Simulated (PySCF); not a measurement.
# SF₆: geometry, core binding energies

What core binding energies should SF₆ (`F[S@OH4](F)(F)(F)(F)F`) show?

Computed with PySCF 2.14.0, with density-fitted response routines of our own, on a single molecule in the gas phase. Atoms are numbered from 0 throughout.

**What is known from experiment.**

The fluorine K-edge absorption of SF₆ gas was measured by photoion yield, with the photon energy calibrated against the Kγ line of helium-like oxygen. The first resonance, a₁g, lies at 688.448 ± 0.06 eV [1]. Earlier measurements tabulated with it fall within about 0.6 eV on either side [1]. Further peaks follow at 692.082, 694.217 and 696.296 eV, each ± 0.06 eV [1], and a t₂g resonance at 699.446 eV [3]. The middle three are blends, so each maximum is better compared with a simulated band than with a single transition. The accompanying TDDFT spectrum was shifted to match the first resonance [3], and therefore does not test its absolute energy.

For F 1s ionisation, an earlier XPS value of 694.6 eV is quoted beside an edge energy about 2.4 eV higher from the calibrated work [1]. The XPS value is the closer to the usual figure of about 695 eV. If it holds, the 696.296 eV peak lies above the threshold.

Hard X-ray photoelectron spectra of the gas show states with two 1s holes and one electron promoted to an empty valence orbital. Relative to the neutral ground state, the fluorine peaks lie near 1478.5 and 1485.0 eV, and the sulphur peak near 5168.5 eV with a shoulder near 5171.0 eV, all ± 0.7 eV [4]. Relativity raises the sulphur energies appreciably, so a calculation must include it.

Potassium-ion energy loss in K + SF₆ collisions gives vertical electron affinities of −2.77 ± 0.14 and −6.33 ± 0.10 eV from fitted peaks [2]. The second is related to a dissociative attachment resonance near 5.4 eV that yields F⁻, a mismatch of 0.9 eV being considered acceptable [2].

A weak feature at lower energy loss gives 0.95 ± 0.11 eV, attributed to intact SF₆⁻ and found to agree with earlier adiabatic affinities [2]. Its reading as a vertical affinity is doubtful, because the S–F bonds lengthen markedly on attachment. An earlier adiabatic value of 0.32 ± 0.15 eV at 0 K, also quoted there [2], is far below the usual value of about 1.0 eV.

Sources

[1] "A new benchmark of soft X-ray transition energies of Ne, CO2, and SF6: paving a pathway towards ppm accuracy" (2022, doi:10.1140/epjd/s10053-022-00355-0)
[2] "SF6 Negative Ion Formation in Charge Transfer Experiments" (2024, doi:10.3390/molecules29174118)
[3] "A new benchmark of soft X-ray transition energies of Ne, CO$_2$, and SF$_6$: paving a pathway towards ppm accuracy" (2022, arXiv:2203.03725)
[4] "Cationic double K-hole pre-edge states of CS2 and SF6" (2017, doi:10.1038/s41598-017-13607-6)

The runs below aren't set against these values.

### Step 1. The molecule as given

7 atoms, charge 0, multiplicity 1; geometry from: GFN2-xTB.

Bonds of the start (Å): F0–S1 1.59, S1–F2 1.59, S1–F3 1.59, S1–F4 1.59, S1–F5 1.59, S1–F6 1.59.

### Step 2. Optimising the geometry at PBE0-D3(BJ)/def2-TZVP

The job: settings as JSON, then the geometry in Å.

```
{"job": {"xc": "PBE0", "basis": "def2-TZVP", "d3": "d3bj", "grid": 2, "kind": "geom"}, "charge": 0, "multiplicity": 1}
F     -0.431660     1.206730    -0.941730
S      0.000070    -0.000040    -0.000030
F      1.469640     0.600280     0.095980
F      0.428500    -0.843960    -1.278090
F     -0.428220     0.844440     1.277860
F     -1.469660    -0.600300    -0.095570
F      0.431660    -1.206730     0.941730
```

Standard output:

```text
step   0  E = -996.78369335  max force = 0.017737
step   1  E = -996.78630473  max force = 0.004402
step   2  E = -996.78305952  max force = 0.018060
step   3  E = -996.78587544  max force = 0.006285
step   4  E = -996.78639940  max force = 0.002590
step   5  E = -996.78648930  max force = 0.001013
step   6  E = -996.78587853  max force = 0.008257
step   7  E = -996.78634685  max force = 0.003990
step   8  E = -996.78648286  max force = 0.001230
step   9  E = -996.78649961  max force = 0.000133
optimisation converged
```

Wall time 1.8 min (4 threads of Arm Neoverse V2, shared host).

Relaxation path: (the energy doesn't fall at every step)

| step | energy from step 0 (eV) | largest force component (eV/Å) |
| --- | --- | --- |
| 0 | 0.0000 | 0.9121 |
| 1 | -0.0711 | 0.2264 |
| 2 | 0.0172 | 0.9287 |
| 3 | -0.0594 | 0.3232 |
| 4 | -0.0736 | 0.1332 |
| 5 | -0.0761 | 0.0521 |
| 6 | -0.0595 | 0.4246 |
| 7 | -0.0722 | 0.2052 |
| 8 | -0.0759 | 0.0632 |
| 9 | -0.0764 | 0.0068 |

Close pairs (by a distance rule), those that changed most:

| bond | before (Å) | after (Å) | change (Å) |
| --- | --- | --- | --- |
| S1–F4 | 1.590 | 1.565 | -0.026 |
| S1–F3 | 1.590 | 1.565 | -0.026 |
| S1–F5 | 1.590 | 1.565 | -0.025 |
| S1–F6 | 1.590 | 1.565 | -0.025 |
| F0–S1 | 1.590 | 1.565 | -0.025 |
| S1–F2 | 1.590 | 1.565 | -0.025 |

The final coordinates are the input of the step that follows.

| at the end point | value |
| --- | --- |
| point group (found at 0.08 Å tolerance) | Oh |
| rotational constants (GHz, main isotopes) | 2.716, 2.715, 2.714 |
| dipole moment (D) | 0.00 |

### Step 3. Core holes by ΔSCF: SCAN, X2C

The job: settings as JSON, then the geometry in Å.

```
{"job": {"kind": "xps", "metal_2p": true}, "charge": 0, "multiplicity": 1}
F     -0.419800     1.192663    -0.922667
S      0.000039     0.000046     0.000028
F      1.447074     0.588173     0.101979
F      0.423523    -0.826257    -1.259500
F     -0.423446     0.826210     1.259573
F     -1.446923    -0.587969    -0.102025
F      0.419863    -1.192447     0.922763
```

Method: delta-SCF UKS SCAN, pcX-2 on the ionised atom (unc-x2c-TZVPall on a metal), pcseg-1 elsewhere, spin-free X2C.

Standard output:

```text
ground state, core basis on atom 0 (F), 133 functions
  cycle   1  E = -998.15805629  |g| = 1.26e+00
  cycle   2  E = -997.60041952  |g| = 2.29e+00
  cycle   3  E = -998.42669225  |g| = 5.08e-02
  cycle   4  E = -998.42625202  |g| = 7.84e-02
  cycle   5  E = -998.42715367  |g| = 7.01e-03
  cycle   6  E = -998.42715938  |g| = 3.68e-03
  cycle   7  E = -998.42716469  |g| = 1.59e-03
  cycle   8  E = -998.42716240  |g| = 3.18e-04
  E(ground) = -998.42876663 Eh
hole in F 1s of atom 0
  cycle   1  E = -971.99332180  |g| = 2.58e+00
  cycle   2  E = -971.82698401  |g| = 2.22e+00
  cycle   3  E = -972.77598867  |g| = 5.74e-01
  cycle   4  E = -972.82116178  |g| = 4.25e-01
  cycle   5  E = -972.87859918  |g| = 3.59e-02
  cycle   6  E = -972.87882803  |g| = 2.53e-02
  cycle   7  E = -972.87901227  |g| = 7.50e-03
  cycle   8  E = -972.87903166  |g| = 1.46e-03
  cycle   9  E = -972.87903168  |g| = 3.30e-04
  E(ion) = -972.88839036 Eh   <S^2> = 0.7573   hole on atom = 1.000   binding energy = 694.989 eV
ground state, core basis on atom 1 (S), 144 functions
  cycle   1  E = -998.61237032  |g| = 4.40e-01
  cycle   2  E = -998.60549172  |g| = 2.66e-01
  cycle   3  E = -998.60776821  |g| = 2.32e-01
  cycle   4  E = -998.61611389  |g| = 2.31e-02
  cycle   5  E = -998.61618296  |g| = 8.56e-03
  cycle   6  E = -998.61619358  |g| = 1.08e-03
  cycle   7  E = -998.61619234  |g| = 4.80e-04
  E(ground) = -998.59239171 Eh
hole in S 1s of atom 1
  cycle   1  E = -905.96352052  |g| = 5.08e+00
  cycle   2  E = -905.11960755  |g| = 3.07e+00
  cycle   3  E = -905.58371588  |g| = 2.03e+00
  cycle   4  E = -907.08196248  |g| = 3.87e-01
  cycle   5  E = -907.12058998  |g| = 1.07e-01
  cycle   6  E = -907.12429632  |g| = 1.86e-02
  cycle   7  E = -907.12436671  |g| = 7.50e-03
  cycle   8  E = -907.12436483  |g| = 7.53e-03
  cycle   9  E = -907.12438654  |g| = 2.96e-04
  cycle  10  E = -907.12438482  |g| = 6.11e-05
  E(ion) = -907.10231218 Eh   <S^2> = 0.7516   hole on atom = 1.000   binding energy = 2489.572 eV
hole in S 2p of atom 1
  cycle   1  E = -991.56230575  |g| = 1.56e+00
  cycle   2  E = -990.69533622  |g| = 2.17e+00
  cycle   3  E = -991.83512070  |g| = 6.46e-01
  cycle   4  E = -991.96431311  |g| = 1.20e-01
  cycle   5  E = -991.96784038  |g| = 3.01e-02
  cycle   6  E = -991.96811121  |g| = 9.90e-03
  cycle   7  E = -991.96813850  |g| = 5.36e-03
  cycle   8  E = -991.96814706  |g| = 1.69e-03
  cycle   9  E = -991.96814801  |g| = 1.81e-04
  E(ion) = -991.95976253 Eh   <S^2> = 0.7533   hole on atom = 1.002   binding energy = 180.483 eV
  2p3/2 = 180.069 eV   2p1/2 = 181.302 eV
ground state, core basis on atom 2 (F), 133 functions
  cycle   1  E = -998.42447621  |g| = 1.50e-01
  cycle   2  E = -998.42185461  |g| = 1.60e-01
  cycle   3  E = -998.42573367  |g| = 5.44e-02
  cycle   4  E = -998.42615206  |g| = 1.66e-02
  cycle   5  E = -998.42619383  |g| = 4.28e-03
  cycle   6  E = -998.42619402  |g| = 5.49e-04
  cycle   7  E = -998.42619656  |g| = 2.52e-04
  E(ground) = -998.42879838 Eh
hole in F 1s of atom 2
  cycle   1  E = -971.99285240  |g| = 2.58e+00
  cycle   2  E = -971.82906552  |g| = 2.22e+00
  cycle   3  E = -972.77542099  |g| = 5.73e-01
  cycle   4  E = -972.81956489  |g| = 4.26e-01
  cycle   5  E = -972.87729568  |g| = 3.45e-02
  cycle   6  E = -972.87749010  |g| = 2.50e-02
  cycle   7  E = -972.87767183  |g| = 7.45e-03
  cycle   8  E = -972.87769004  |g| = 1.41e-03
  cycle   9  E = -972.87769159  |g| = 3.51e-04
  E(ion) = -972.88879228 Eh   <S^2> = 0.7572   hole on atom = 1.000   binding energy = 694.979 eV
ground state, core basis on atom 3 (F), 133 functions
  cycle   1  E = -998.42540345  |g| = 1.64e-01
  cycle   2  E = -998.42006238  |g| = 2.20e-01
  cycle   3  E = -998.42721442  |g| = 4.86e-02
  cycle   4  E = -998.42753787  |g| = 1.73e-02
  cycle   5  E = -998.42757907  |g| = 2.08e-03
  cycle   6  E = -998.42758292  |g| = 5.47e-04
  cycle   7  E = -998.42758362  |g| = 1.66e-04
  E(ground) = -998.42866456 Eh
hole in F 1s of atom 3
  cycle   1  E = -971.99419833  |g| = 2.58e+00
  cycle   2  E = -971.82812227  |g| = 2.22e+00
  cycle   3  E = -972.77621442  |g| = 5.74e-01
  cycle   4  E = -972.82107345  |g| = 4.26e-01
  cycle   5  E = -972.87874346  |g| = 3.59e-02
  cycle   6  E = -972.87895902  |g| = 2.58e-02
  cycle   7  E = -972.87915502  |g| = 7.50e-03
  cycle   8  E = -972.87917171  |g| = 1.47e-03
  cycle   9  E = -972.87917478  |g| = 3.87e-04
  E(ion) = -972.88829805 Eh   <S^2> = 0.7573   hole on atom = 1.000   binding energy = 694.989 eV
ground state, core basis on atom 5 (F), 133 functions
  cycle   1  E = -998.42405883  |g| = 1.63e-01
  cycle   2  E = -998.41880254  |g| = 2.18e-01
  cycle   3  E = -998.42583281  |g| = 4.86e-02
  cycle   4  E = -998.42615608  |g| = 1.71e-02
  cycle   5  E = -998.42620275  |g| = 2.05e-03
  cycle   6  E = -998.42620158  |g| = 5.14e-04
  cycle   7  E = -998.42620083  |g| = 1.37e-04
  E(ground) = -998.42880142 Eh
hole in F 1s of atom 5
  cycle   1  E = -971.99289713  |g| = 2.58e+00
  cycle   2  E = -971.82913852  |g| = 2.22e+00
  cycle   3  E = -972.77538692  |g| = 5.73e-01
  cycle   4  E = -972.81953798  |g| = 4.26e-01
  cycle   5  E = -972.87726212  |g| = 3.45e-02
  cycle   6  E = -972.87745667  |g| = 2.50e-02
  cycle   7  E = -972.87763828  |g| = 7.45e-03
  cycle   8  E = -972.87765797  |g| = 1.41e-03
  cycle   9  E = -972.87765743  |g| = 3.49e-04
  E(ion) = -972.88875715 Eh   <S^2> = 0.7572   hole on atom = 1.000   binding energy = 694.980 eV
ground state, core basis on atom 6 (F), 133 functions
  cycle   1  E = -998.42500969  |g| = 1.63e-01
  cycle   2  E = -998.41976572  |g| = 2.18e-01
  cycle   3  E = -998.42680069  |g| = 4.85e-02
  cycle   4  E = -998.42711885  |g| = 1.72e-02
  cycle   5  E = -998.42716500  |g| = 2.08e-03
  cycle   6  E = -998.42716662  |g| = 5.30e-04
  cycle   7  E = -998.42716602  |g| = 1.55e-04
  E(ground) = -998.42876861 Eh
hole in F 1s of atom 6
  cycle   1  E = -971.99314133  |g| = 2.58e+00
  cycle   2  E = -971.82686797  |g| = 2.22e+00
  cycle   3  E = -972.77598310  |g| = 5.74e-01
  cycle   4  E = -972.82112678  |g| = 4.25e-01
  cycle   5  E = -972.87856994  |g| = 3.59e-02
  cycle   6  E = -972.87879719  |g| = 2.53e-02
  cycle   7  E = -972.87898078  |g| = 7.51e-03
  cycle   8  E = -972.87899935  |g| = 1.47e-03
  cycle   9  E = -972.87900174  |g| = 3.25e-04
  E(ion) = -972.88836170 Eh   <S^2> = 0.7573   hole on atom = 1.000   binding energy = 694.990 eV
```

It took 20 s on 4 threads of Arm Neoverse V2, shared host.

Binding energies by hole, beside the orbital energy of the ground state; the difference holds orbital relaxation and, for a density functional, its self-interaction error:

| hole | stands for | environment | ΔSCF (eV; 2p as the shell's mean) | −ε (eV) | ⟨S²⟩ |
| --- | --- | --- | --- | --- | --- |
| F1s on F0 | F0 | fluorine bonded to S | 694.99 | 668.9 | 0.757 |
| S1s on S1 | S1 | sulfur bonded to 6 F | 2489.57 | 2426.2 | 0.752 |
| S2p on S1 | S1 | sulfur bonded to 6 F | 180.48 | 168.1 | 0.753 |
| F1s on F2 | F2 | fluorine bonded to S | 694.98 | 668.9 | 0.757 |
| F1s on F3 | F3, F4 | fluorine bonded to S | 694.99 | 668.9 | 0.757 |
| F1s on F5 | F5 | fluorine bonded to S | 694.98 | 668.9 | 0.757 |
| F1s on F6 | F6 | fluorine bonded to S | 694.99 | 668.9 | 0.757 |

Each hole run stands for the others of its class of like atoms.

With the spin-orbit splitting: S1 2p3/2 180.07, 2p1/2 181.30 eV. The table gives each 2p level as the mean over the whole 2p shell (two parts 2p3/2, one part 2p1/2), which differs a little from the single hole in the log.

### Step 4. Outcome

```
                            quantity                                                     value
                         point group                                                        Oh
rotational constants (main isotopes)                                      2.72, 2.72, 2.71 GHz
    F1s binding energies, SCAN/pcX-2  F6 694.99, F0 694.99, F3 694.99, F5 694.98, F2 694.98 eV
    S1s binding energies, SCAN/pcX-2                                             S1 2489.57 eV
    S2p binding energies, SCAN/pcX-2                                              S1 180.48 eV
```

In words: The optimisation took 9 steps and gained 0.076 eV; among the close pairs (by a distance rule), S1–F4 changed most, from 1.590 to 1.565 Å. No frequency check was run at this level, so the end point may be a saddle. The F1s levels computed lie within 0.01 eV of one another, too close to rank.
